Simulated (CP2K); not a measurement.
# CHBrF2 (bromodifluoromethane) at HF/3-21G

Aim: the energy change on altering one bond length of CHBrF2 (bromodifluoromethane) at HF/3-21G, from 2 runs. 

The calculation is run with CP2K 2026.2.

11 further runs of the same task are left out: 6 that didn't finish, 5 set aside as unsound or not needed.

**Experimental background.**

From NIST CCCBDB, for the gas: dipole moment 1.5 D.

How close the calculation comes is told below.

### 1 The system as given

CHBrF2: 5 atoms, total charge 0, spin state singlet. SMILES: `FC(F)Br`. The shape is that of a PBE0-D4/def2-TZVP optimisation.

Bond lengths: F1–C2 1.332 Å, C2–F3 1.332 Å, C2–Br4 1.938 Å, C2–H5 1.090 Å. Angles: F1–C2–F3 108.5°, F1–C2–Br4 109.7°, F3–C2–Br4 109.7°, F1–C2–H5 110.3°, F3–C2–H5 110.3°, Br4–C2–H5 108.2°.

### 2 The energy at HF/3-21G

Contents of molecule.xyz:

```xyz
5

F      0.174340    -0.623850     1.201130
C      0.141760     0.019230     0.034970
F      0.707870    -0.753840    -0.890480
Br    -1.695370     0.389750    -0.456680
H      0.671400     0.968700     0.111060
```

Contents of mol.inp:

```
&GLOBAL
   PROJECT_NAME mol
   RUN_TYPE ENERGY
   PRINT_LEVEL MEDIUM
&END GLOBAL
&FORCE_EVAL
   METHOD QS
   &DFT
      BASIS_SET_FILE_NAME ./3_21g.basis
      POTENTIAL_FILE_NAME POTENTIAL
      ! Quickstep
      &QS
         METHOD GAPW
         EPS_DEFAULT 1.0E-10
      &END QS
      &MGRID
         CUTOFF 280
         REL_CUTOFF 50
         NGRIDS 4
      &END MGRID
      ! no periodic images
      &POISSON
         PERIODIC NONE
         POISSON_SOLVER MULTIPOLE
      &END POISSON
      ! SCF settings
      &SCF
         SCF_GUESS ATOMIC
         EPS_SCF 1.0E-07
         MAX_SCF 100
         ADDED_MOS 10
         &DIAGONALIZATION
            ALGORITHM STANDARD
         &END DIAGONALIZATION
         &MIXING
            METHOD DIRECT_P_MIXING
            ALPHA 0.4
         &END MIXING
      &END SCF
      &XC
         &XC_FUNCTIONAL NONE
         &END XC_FUNCTIONAL
         ! exact exchange
         &HF
            FRACTION 1
            &SCREENING
               EPS_SCHWARZ 1.0E-10
            &END SCREENING
            &MEMORY
               MAX_MEMORY 1050
            &END MEMORY
         &END HF
      &END XC
      ! extra output
      &PRINT
         &MOMENTS
            PERIODIC F
            REFERENCE COM
            MAX_MOMENT 1
         &END MOMENTS
         &MO ON
            ENERGIES T
            OCCUPATION_NUMBERS T
            NDIGITS 6
            &EACH
               QS_SCF 0
            &END EACH
            ADD_LAST NUMERIC
         &END MO
         &LOWDIN ON
         &END LOWDIN
         &HIRSHFELD OFF
         &END HIRSHFELD
      &END PRINT
   &END DFT
   ! atoms, cell and kinds
   &SUBSYS
      ! vacuum box
      &CELL
         ABC 9.4 8.7 9.1
         PERIODIC NONE
      &END CELL
      &TOPOLOGY
         COORD_FILE_NAME molecule.xyz
         COORD_FILE_FORMAT XYZ
         &CENTER_COORDINATES
         &END CENTER_COORDINATES
      &END TOPOLOGY
      &KIND F
         BASIS_SET 3-21G
         POTENTIAL ALL
         LEBEDEV_GRID 194
         RADIAL_GRID 100
      &END KIND
      &KIND C
         BASIS_SET 3-21G
         POTENTIAL ALL
         LEBEDEV_GRID 194
         RADIAL_GRID 100
      &END KIND
      &KIND Br
         BASIS_SET 3-21G
         POTENTIAL ALL
         LEBEDEV_GRID 194
         RADIAL_GRID 100
      &END KIND
      &KIND H
         BASIS_SET 3-21G
         POTENTIAL ALL
         LEBEDEV_GRID 194
         RADIAL_GRID 100
      &END KIND
   &END SUBSYS
&END FORCE_EVAL
```

Launch:

```bash
OMP_NUM_THREADS=1 cp2k.psmp -i mol.inp > mol.out 2>&1
```

The log of the run (excerpt; [...] marks lines left out):

```text
CP2K| version string:                                       CP2K version 2026.2
[...]
 GLOBAL| Method name                                                        CP2K
[...]
 GLOBAL| Run type                                                         ENERGY
[...]
 DFT| Spin restricted Kohn-Sham (RKS) calculation                            RKS
 DFT| Multiplicity                                                             1
[...]
 DFT| Charge                                                                   0
[...]
 QS| Method:                                                                GAPW
[...]
 QS| Density cutoff [a.u.]:                                                140.0
[...]
 QS| Relative density cutoff [a.u.]:                                        25.0
[...]
                             - Atoms:                                          5
[...]
                             - Spherical basis functions:                     51
[...]
 Number of electrons:                                                         60
[...]
     1 P_Mix/Diag. 0.40E+00    1.1     0.69023049     -2796.6794416317 -2.80E+03
[...]
    16 DIIS/Diag.  0.78E-07    0.2     0.00000006     -2796.0746789156 -4.55E-13
  *** SCF run converged in    16 steps ***
[...]
  Overlap energy of the core charge distribution:               0.00000103127802
  Self energy of the core charge distribution:               -930.78223979351867
  Core Hamiltonian energy:                                  -2078.61590144583761
  Hartree energy:                                             172.26837803703484
  Exchange-correlation energy:                                  0.00000000000000
  Hartree-Fock Exchange energy:                              -115.34478092803954
[...]
                     Mulliken Population Analysis
 #  Atom  Element  Kind  Atomic population                           Net charge
       1     F        1          9.374357                             -0.374357
       2     C        2          5.618830                              0.381170
       3     F        1          9.374750                             -0.374750
       4     Br       3         34.892943                              0.107057
       5     H        4          0.739121                              0.260879
 # Total charge                             60.000000                 -0.000000
[...]
  Dipole moment [Debye]
    X=  0.6015704E+00 Y=  0.1795895E+01 Z=  0.4345094E-01  Total=      1.8944689
 ENERGY| Total FORCE_EVAL ( QS ) energy [hartree]          -2796.074678915578261
[...]
```

It took 4.2 s on 1 thread of Arm Neoverse V2, shared host; peak memory 0.43 GiB.

### 3 The distorted shape, same level

Contents of molecule.xyz:

```xyz
5

F     -0.108716    -0.237314     1.663856
C     -0.141296     0.405766     0.497696
F      0.707870    -0.753840    -0.890480
Br    -1.978426     0.776286     0.006046
H      0.388344     1.355236     0.573786
```

Contents of job.inp:

```
&global
    project job
    run_type ENERGY
    print_level MEDIUM
&end global

&force_eval
    method Quickstep
    &dft
        basis_set_file_name ./3_21g.basis
        potential_file_name POTENTIAL
        charge 0
        multiplicity 1
        &qs
            method GAPW
            eps_default 1.0E-10
        &end qs
        &mgrid
            cutoff 280
            rel_cutoff 50
            ngrids 4
        &end mgrid
        &poisson
            periodic NONE
            poisson_solver MULTIPOLE
        &end poisson
        &scf
            scf_guess ATOMIC
            eps_scf 1.0E-07
            max_scf 100
            added_mos 5
            &diagonalization
                algorithm STANDARD
            &end diagonalization
            &mixing
                method DIRECT_P_MIXING
                alpha 0.4
            &end mixing
        &end scf
        &xc
            &xc_functional NONE
            &end xc_functional
            &hf
                fraction 1
                &screening
                    eps_schwarz 1.0E-10
                    screen_on_initial_p F
                &end screening
                &interaction_potential
                    potential_type COULOMB
                &end interaction_potential
                &memory
                    max_memory 1050
                &end memory
            &end hf
        &end xc
        &print
            &moments
                periodic F
                reference COM
                max_moment 1
            &end moments
            &mo ON
                energies T
                occupation_numbers T
                ndigits 6
                &each
                    qs_scf 0
                &end each
                add_last NUMERIC
            &end mo
            &lowdin ON
            &end lowdin
            &hirshfeld OFF
            &end hirshfeld
            &mo_molden ON
                ndigits 8
            &end mo_molden
        &end print
    &end dft
    &subsys
        &cell
            abc [angstrom] 9.7 9.1 9.6
            periodic NONE
        &end cell
        &topology
            coord_file_name molecule.xyz
            coord_file_format XYZ
            &center_coordinates
            &end center_coordinates
        &end topology
        &kind F
            basis_set 3-21G
            potential ALL
            lebedev_grid 194
            radial_grid 100
        &end kind
        &kind C
            basis_set 3-21G
            potential ALL
            lebedev_grid 194
            radial_grid 100
        &end kind
        &kind Br
            basis_set 3-21G
            potential ALL
            lebedev_grid 194
            radial_grid 100
        &end kind
        &kind H
            basis_set 3-21G
            potential ALL
            lebedev_grid 194
            radial_grid 100
        &end kind
    &end subsys
&end force_eval
```

Launch:

```bash
OMP_NUM_THREADS=1 cp2k.psmp -i job.inp > job.out 2>&1
```

The log of the run (excerpt; [...] marks lines left out):

```text
CP2K| version string:                                       CP2K version 2026.2
[...]
 GLOBAL| Method name                                                        CP2K
[...]
 GLOBAL| Run type                                                         ENERGY
[...]
 DFT| Spin restricted Kohn-Sham (RKS) calculation                            RKS
 DFT| Multiplicity                                                             1
[...]
 DFT| Charge                                                                   0
[...]
 QS| Method:                                                                GAPW
[...]
 QS| Density cutoff [a.u.]:                                                140.0
[...]
 QS| Relative density cutoff [a.u.]:                                        25.0
[...]
                             - Atoms:                                          5
[...]
                             - Spherical basis functions:                     51
[...]
 Number of electrons:                                                         60
[...]
     1 P_Mix/Diag. 0.40E+00    1.1     0.58622776     -2795.9927189834 -2.80E+03
[...]
    22 DIIS/Diag.  0.29E-06    0.2     0.00000009     -2795.9475643360  9.09E-13
  *** SCF run converged in    22 steps ***
[...]
  Overlap energy of the core charge distribution:               0.00000101065169
  Self energy of the core charge distribution:               -930.78223979351867
  Core Hamiltonian energy:                                  -2079.20496638701889
  Hartree energy:                                             172.85571359143589
  Exchange-correlation energy:                                  0.00000000000000
  Hartree-Fock Exchange energy:                              -115.12819905527466
[...]
                     Mulliken Population Analysis
 #  Atom  Element  Kind  Atomic population                           Net charge
       1     F        1          9.332016                             -0.332016
       2     C        2          5.866380                              0.133620
       3     F        1          9.311015                             -0.311015
       4     Br       3         34.796762                              0.203238
       5     H        4          0.693828                              0.306172
 # Total charge                             60.000000                  0.000000
[...]
 ENERGY| Total FORCE_EVAL ( QS ) energy [hartree]          -2795.947564335966490
[...]
```

Wall time 5.4 s (1 thread of Arm Neoverse V2, shared host); peak memory 0.47 GiB.

### 4 Outcome

At HF/3-21G:

```
                                                         quantity           value
                                        first shape: total energy  -2796.07468 Eh
                                       first shape: dipole moment          1.89 D
                                         first shape: HOMO energy       -11.77 eV
                                         first shape: LUMO energy         3.95 eV
                                       first shape: HOMO–LUMO gap        15.72 eV
                                    distorted shape: total energy  -2795.94756 Eh
                                   distorted shape: dipole moment          3.52 D
                                     distorted shape: HOMO energy       -11.97 eV
                                     distorted shape: LUMO energy         1.26 eV
                                   distorted shape: HOMO–LUMO gap        13.24 eV
energy change with the C2–F3 bond stretched from 1.332 to 1.998 Å        3.459 eV
```

What this shows: With the C2–F3 bond stretched from 1.332 to 1.998 Å the energy rises by 3.46 eV (80 kcal/mol). The first shape isn't relaxed at this level, so the change isn't measured from a minimum. Experiment gives 1.50 D for the dipole moment (NIST CCCBDB), so the computed value is 0.39 D (26 %) too high.
